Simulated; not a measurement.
# CH3BClN: a spread of methods and bases, part 2 of 2

Gaussian basis; the settings change from run to run. Earlier steps stand in the parts before.

## (6) MP2/def2-mTZVPP

Set apart from the defaults: coordinates scaled by 1.12, a grid of angular degree 11, finite nuclei.

Contents of in.yaml:

```yaml
crystal:
  periodic: [false, false, false]
  atoms:
    - {symbol: B, position_ang: [-0.220409, 1.488829, -0.198590]}
    - {symbol: N, position_ang: [-0.129121, -0.016000, 0.031635]}
    - {symbol: C, position_ang: [0.043298, -1.365647, 0.212960]}
    - {symbol: Cl, position_ang: [1.739443, -2.288520, -0.092234]}
    - {symbol: H, position_ang: [-0.574407, 1.931726, -1.411512]}
    - {symbol: H, position_ang: [0.034927, 2.311491, 0.826408]}
    - {symbol: H, position_ang: [-0.825186, -2.138041, 0.580036]}
basis:
  gaussian: {orbitals: def2-mTZVPP, final_grid: {core_spheres: 5, valence_spheres: 4, degree: 11}, nuclear_model: gaussian}
hamiltonian: {xc: {name: HF}}
correlation: {method: mp2}
```

Started as:

```sh
> dft run in.yaml --threads 2 --pin off --events-out ev --progress --plain --max-ram 4352MiB
```

The log of the run:

```text
Functional definition: HF
  name "HF"
  cite "Fock, Z. Phys. 61, 126 (1930) doi:10.1007/BF01340294"
  parent pbe
  exchange = exact_x
  correlation = 0
954 factors; integrals over basis functions are off by at most 1.1e-3 eV
mean field evaluation 1: about -15729.8220 eV, gradient 3.5e1 eV
mean field evaluation 2: about -15729.8574 eV, gradient 3.5e1 eV
mean field evaluation 4: about -15733.2380 eV, gradient 4.1e0 eV
mean field evaluation 8: about -15733.3564 eV, gradient 7.0e-1 eV
mean field -15733.36295320 eV, -578.1904240737 hartree, gradient 4.3e-6 eV, S^2 0.000000; 0 other end points of the search recorded, 0 dependent functions left out; unrestricted orbitals would lower it
mean field evaluation 16: about -15733.4076 eV, gradient 7.2e0 eV
8 core orbitals not correlated: weight in the atoms' cores, before any rotation towards them, 1.000 or more for the frozen orbitals, at most 0.000 for the correlated occupied ones
reference -15733.36295320 eV, -578.1904240737 hartree; 11, 11 occupied and 85, 85 virtual orbitals, 954 factors
second order -15.87954380 eV of doubles, -0.00000000 eV of singles
Total energy: -15749.24249700 eV, -578.7739865449 hartree
```

Run time: 0.8 s. Hardware: 2 threads of Intel Xeon Platinum 8559C, shared host.

## (7) r2SCANh/def2-TZVP

Options: a point charge of 2.00 e beside it.

Contents of in.yaml:

```yaml
crystal:
  periodic: [false, false, false]
  atoms:
    - {symbol: B, position_ang: [-0.196794, 1.329311, -0.177313]}
    - {symbol: N, position_ang: [-0.115287, -0.014285, 0.028246]}
    - {symbol: C, position_ang: [0.038659, -1.219328, 0.190143]}
    - {symbol: Cl, position_ang: [1.553074, -2.043321, -0.082352]}
    - {symbol: H, position_ang: [-0.512863, 1.724755, -1.260279]}
    - {symbol: H, position_ang: [0.031185, 2.063831, 0.737864]}
    - {symbol: H, position_ang: [-0.736774, -1.908965, 0.517890]}
basis:
  gaussian: {orbitals: def2-TZVP, point_charges: [{charge: 2.00, position_ang: [6.435, -0.048, -0.452]}]}
hamiltonian: {xc: {name: r2SCANh}}
output: {forces: true}
```

Same command.

The log of the run:

```text
Functional definition: r2SCANh
  name "r2SCANh"
  cite "Bursch, Neugebauer, Ehlert & Grimme, J. Chem. Phys. 156, 134105 (2022) doi:10.1063/5.0086040"
  cite "Furness, Kaplan, Ning, Perdew & Sun, J. Phys. Chem. Lett. 11, 8208 (2020) doi:10.1021/acs.jpclett.0c02405"
  cite "Furness, Kaplan, Ning, Perdew & Sun, J. Phys. Chem. Lett. 11, 9248 (2020) doi:10.1021/acs.jpclett.0c03077"
  parent r2scan
  parameter a = 0.1
  parameter k0 = 0.174
  parameter k1 = 0.065
  parameter a1 = 4.9479
  exchange = (1 - a)*r2scan_x(k0 = k0, k1 = k1, a1 = a1) + a*exact_x
  correlation = r2scan_c
892 factors; their error is unknown
mean field evaluation 1: about -15767.1509 eV, gradient 5.5e1 eV
mean field evaluation 2: about -15748.0084 eV, gradient 1.0e2 eV
mean field evaluation 4: about -15773.3645 eV, gradient 8.9e0 eV
mean field evaluation 8: about -15773.5624 eV, gradient 3.1e-1 eV
mean field evaluation 16: about -15773.5625 eV, gradient 1.3e-5 eV
mean field -15773.56250285 eV, -579.6677302752 hartree, gradient 1.3e-5 eV, S^2 0.000000; 0 other end points of the search recorded, 0 dependent functions left out
the calculation of the forces begins
reference -15773.56251390 eV, -579.6677306811 hartree; 19, 19 occupied and 129, 129 virtual orbitals, 892 factors
Total energy: -15773.56251390 eV, -579.6677306811 hartree
Atom 0 at    -0.196794     1.329311    -0.177313 Å, force    -0.200441     0.190259    -0.038532 eV/Å
Atom 1 at    -0.115287    -0.014285     0.028246 Å, force     0.324359    -0.301077    -0.008977 eV/Å
Atom 2 at     0.038659    -1.219328     0.190143 Å, force    -0.943953     0.556290     0.172565 eV/Å
Atom 3 at     1.553074    -2.043321    -0.082352 Å, force     0.695158    -0.277145    -0.113222 eV/Å
Atom 4 at    -0.512863     1.724755    -1.260279 Å, force     0.067792    -0.038524     0.067939 eV/Å
Atom 5 at     0.031185     2.063831     0.737864 Å, force     0.043803    -0.051680    -0.040692 eV/Å
Atom 6 at    -0.736774    -1.908965     0.517890 Å, force     0.137162    -0.042827    -0.046018 eV/Å
Dipole moment:    -0.507585    -0.099376     0.102938 e Å
```

Wall time 2.8 s (2 threads of Intel Xeon Platinum 8559C, shared host).

Largest force 1.109 eV/Å, dipole 2.53 D.

## (8) BHLYP/def2-mTZVP

Set apart from the defaults: density fitting with def2-universal-jkfit, high accuracy, the search for lower states set to full.

in.yaml, as its differences from that of step 7:

```diff
@@ -11,4 +11,5 @@
 basis:
-  gaussian: {orbitals: def2-TZVP, point_charges: [{charge: 2.00, position_ang: [6.435, -0.048, -0.452]}]}
-hamiltonian: {xc: {name: r2SCANh}}
-output: {forces: true}
+  gaussian: {orbitals: def2-mTZVP, fitting: {mean_field: def2-universal-jkfit}}
+hamiltonian: {xc: {name: BHLYP}}
+accuracy: high
+scf: {lower_state_search: full}
```

Launched as before.

The log of the run:

```text
Functional definition: BHLYP
  name "BHLYP"
  cite "Becke, J. Chem. Phys. 98, 1372 (1993) doi:10.1063/1.464304"
  cite "Becke, Phys. Rev. A 38, 3098 (1988) doi:10.1103/PhysRevA.38.3098"
  cite "Lee, Yang & Parr, Phys. Rev. B 37, 785 (1988) doi:10.1103/PhysRevB.37.785"
  parameter a = 0.5
  exchange = (1 - a)*b88_x + a*exact_x
  correlation = lyp_c
409 factors; integrals over basis functions are off by at most 4.0e-1 eV
mean field evaluation 1: about -15769.7282 eV, gradient 4.5e1 eV
mean field evaluation 2: about -15769.7290 eV, gradient 4.5e1 eV
mean field evaluation 4: about -15773.8919 eV, gradient 5.2e0 eV
mean field evaluation 8: about -15773.9570 eV, gradient 4.3e-2 eV
mean field evaluation 16: about -15773.9570 eV, gradient 5.2e-6 eV
mean field -15773.95701235 eV, -579.6822282319 hartree, gradient 4.4e-8 eV, S^2 0.000000; 0 other end points of the search recorded, 0 dependent functions left out
reference -15773.95703984 eV, -579.6822292419 hartree; 19, 19 occupied and 69, 69 virtual orbitals, 409 factors
Total energy: -15773.95703984 eV, -579.6822292419 hartree
```

Run time: 1.8 s. Hardware: 2 threads of Intel Xeon Platinum 8559C, shared host.

## (9) PBEsol/aug-cc-pVDZ

Set apart from the defaults: charge -1, multiplicity 2, restricted open-shell orbitals.

in.yaml, as its differences from that of step 8:

```diff
@@ -11,5 +11,6 @@
 basis:
-  gaussian: {orbitals: def2-mTZVP, fitting: {mean_field: def2-universal-jkfit}}
-hamiltonian: {xc: {name: BHLYP}}
-accuracy: high
-scf: {lower_state_search: full}
+  gaussian: {orbitals: aug-cc-pVDZ}
+total_charge: -1
+magnetization: {spin_polarized: false, initial_magnetization: 1}
+hamiltonian: {xc: {name: PBEsol}}
+output: {forces: true}
```

Launched as before.

The log of the run:

```text
Functional definition: PBEsol
  name "PBEsol"
  cite "Perdew et al., Phys. Rev. Lett. 100, 136406 (2008) doi:10.1103/PhysRevLett.100.136406"
  cite "Perdew, Burke & Ernzerhof, Phys. Rev. Lett. 77, 3865 (1996) doi:10.1103/PhysRevLett.77.3865"
  parent pbesol
  exchange = pbesol_x
  correlation = pbesol_c
1174 factors; their error is unknown
mean field evaluation 1: about -15720.1901 eV, gradient 6.1e1 eV
mean field evaluation 2: about -15470.8039 eV, gradient 2.1e2 eV
mean field evaluation 4: about -15728.9379 eV, gradient 3.4e1 eV
mean field evaluation 8: about -15731.8567 eV, gradient 1.5e1 eV
mean field evaluation 16: about -15733.0496 eV, gradient 1.7e-1 eV
mean field evaluation 32: about -15603.1694 eV, gradient 1.6e2 eV
mean field evaluation 64: about -15732.8293 eV, gradient 2.5e-1 eV
mean field evaluation 96: about -15704.8235 eV, gradient 3.0e1 eV
mean field evaluation 128: about -15732.8444 eV, gradient 1.6e-1 eV
mean field -15733.04971892 eV, -578.1789129260 hartree, gradient 2.9e-7 eV, S^2 0.750000; 12 other end points of the search recorded, 0 dependent functions left out
the calculation of the forces begins
reference -15733.04977086 eV, -578.1789148348 hartree; 20, 19 occupied and 103, 104 virtual orbitals, 1174 factors
Total energy: -15733.04977086 eV, -578.1789148348 hartree
Atom 0 at    -0.196794     1.329311    -0.177313 Å, force    -0.207123     0.841028    -0.086183 eV/Å
Atom 1 at    -0.115287    -0.014285     0.028246 Å, force     0.068278    -0.461269     0.061901 eV/Å
Atom 2 at     0.038659    -1.219328     0.190143 Å, force    -0.667775     0.573563     0.080879 eV/Å
Atom 3 at     1.553074    -2.043321    -0.082352 Å, force     1.325250    -0.876045    -0.207891 eV/Å
Atom 4 at    -0.512863     1.724755    -1.260279 Å, force    -0.119658     0.210428    -0.510435 eV/Å
Atom 5 at     0.031185     2.063831     0.737864 Å, force     0.138314     0.366455     0.407354 eV/Å
Atom 6 at    -0.736774    -1.908965     0.517890 Å, force    -0.537286    -0.654160     0.254376 eV/Å
Dipole moment:     1.295365    -0.252410    -0.306485 e Å
```

Run time: 18 s. Hardware: 2 threads of Intel Xeon Platinum 8559C, shared host.

Largest force 1.602 eV/Å.

## (10) CAM-B3LYP/cc-pVTZ

Set apart from the defaults: charge -1, multiplicity 2, restricted open-shell orbitals, D4 dispersion.

in.yaml, as its differences from that of step 9:

```diff
@@ -11,6 +11,6 @@
 basis:
-  gaussian: {orbitals: aug-cc-pVDZ}
+  gaussian: {orbitals: cc-pVTZ}
 total_charge: -1
 magnetization: {spin_polarized: false, initial_magnetization: 1}
-hamiltonian: {xc: {name: PBEsol}}
+hamiltonian: {xc: {name: CAM-B3LYP}, dispersion: d4}
 output: {forces: true}
```

Launched as before.

The log of the run:

```text
Functional definition: CAM-B3LYP
  name "CAM-B3LYP"
  cite "Yanai, Tew & Handy, Chem. Phys. Lett. 393, 51 (2004) doi:10.1016/j.cplett.2004.06.011"
  cite "Iikura, Tsuneda, Yanai & Hirao, J. Chem. Phys. 115, 3540 (2001) doi:10.1063/1.1383587"
  cite "Becke, Phys. Rev. A 38, 3098 (1988) doi:10.1103/PhysRevA.38.3098"
  cite "Lee, Yang & Parr, Phys. Rev. B 37, 785 (1988) doi:10.1103/PhysRevB.37.785"
  cite "Vosko, Wilk & Nusair, Can. J. Phys. 58, 1200 (1980) doi:10.1139/p80-159"
  parameter alpha = 0.19
  parameter beta = 0.46
  parameter omega = 0.33/bohr
  parameter ac = 0.81
  # Exact exchange under (alpha + beta erf(omega r))/r, Becke's under what is left of 1/r.
  exchange = (1 - alpha - beta)*b88_x + beta*b88_x_sr(omega) + alpha*exact_x + beta*exact_x_lr(omega)
  correlation = (1 - ac)*vwn5_c + ac*lyp_c
1019 factors; their error is unknown
234 factors; integrals over basis functions are off by at most 1.4e-5 eV
mean field evaluation 1: about -15769.0169 eV, gradient 4.1e1 eV
mean field evaluation 2: about -15754.5429 eV, gradient 8.6e1 eV
mean field evaluation 4: about -15773.8035 eV, gradient 2.4e0 eV
mean field evaluation 8: about -15773.8220 eV, gradient 1.7e-1 eV
mean field evaluation 16: about -15773.8718 eV, gradient 1.2e-3 eV
mean field evaluation 32: about -15774.0881 eV, gradient 2.0e-4 eV
mean field -15774.08806558 eV, -579.6870443493 hartree, gradient 4.5e-6 eV, S^2 0.750000; 4 other end points of the search recorded, 0 dependent functions left out
the calculation of the forces begins
reference -15774.08819281 eV, -579.6870490246 hartree; 20, 19 occupied and 146, 147 virtual orbitals, 1019 factors
Total energy: -15774.21101746 eV, -579.6915627474 hartree
Atom 0 at    -0.196794     1.329311    -0.177313 Å, force     0.122986    -2.335296     0.361102 eV/Å
Atom 1 at    -0.115287    -0.014285     0.028246 Å, force    -0.484228     7.415587    -1.119655 eV/Å
Atom 2 at     0.038659    -1.219328     0.190143 Å, force    -1.045902    -5.965508     1.289321 eV/Å
Atom 3 at     1.553074    -2.043321    -0.082352 Å, force     1.211328    -0.549766    -0.233441 eV/Å
Atom 4 at    -0.512863     1.724755    -1.260279 Å, force    -0.150837     0.651088    -0.440561 eV/Å
Atom 5 at     0.031185     2.063831     0.737864 Å, force     0.037057     0.764565     0.231702 eV/Å
Atom 6 at    -0.736774    -1.908965     0.517890 Å, force     0.309596     0.019331    -0.088468 eV/Å
Dipole moment:     0.214895    -0.655987     0.052757 e Å
```

It took 16 s on 2 threads of Intel Xeon Platinum 8559C, shared host; peak memory 0.64 GiB.

Largest force 7.515 eV/Å.

## (11) The runs in one table

```csv
level,charge,multiplicity,geometry,functions,energy (eV),time
wB97X-V/6-31++G**,1,2,shaken,98,-15760.688,23 s
r2SCAN0/6-31G,0,1,relaxed,46,-15769.319,1.6 s
LC-wPBE/cc-pVTZ,0,1,relaxed,166,-15770.455,1.9 s
r2SCANh/6-31G,0,1,shaken,46,-15767.641,2 s
MP2/def2-mTZVPP,0,1,scaled,104,-15749.242,0.8 s
r2SCANh/def2-TZVP,0,1,"relaxed, point charge",148,-15773.563,2.8 s
BHLYP/def2-mTZVP,0,1,relaxed,88,-15773.957,1.8 s
PBEsol/aug-cc-pVDZ,-1,2,relaxed,123,-15733.050,18 s
CAM-B3LYP/cc-pVTZ,-1,2,relaxed,166,-15774.211,16 s
```

## (12) Outcome

This closing draws on all 2 parts.

| quantity | value |
| --- | --- |
| runs | 9 |
| quickest | MP2/def2-mTZVPP, 0.8 s |
| slowest | wB97X-V/6-31++G**, 23 s |
| spread of total energies, same state and geometry | 4.6 eV |
| dipole, same state and geometry | 1.41 to 1.46 D |

wB97X-V/6-31++G** took 29 times as long as MP2/def2-mTZVPP. The jobs differ in tasks and options as well as level. The totals spread over 5 eV; they can't be compared across methods or bases. At the PBE0-D4/def2-TZVP geometry and in the same state, runs without warnings or point charges leave forces up to 1.71 eV/Å (r2SCAN0/6-31G), against 9.1 eV/Å where the atoms were moved.
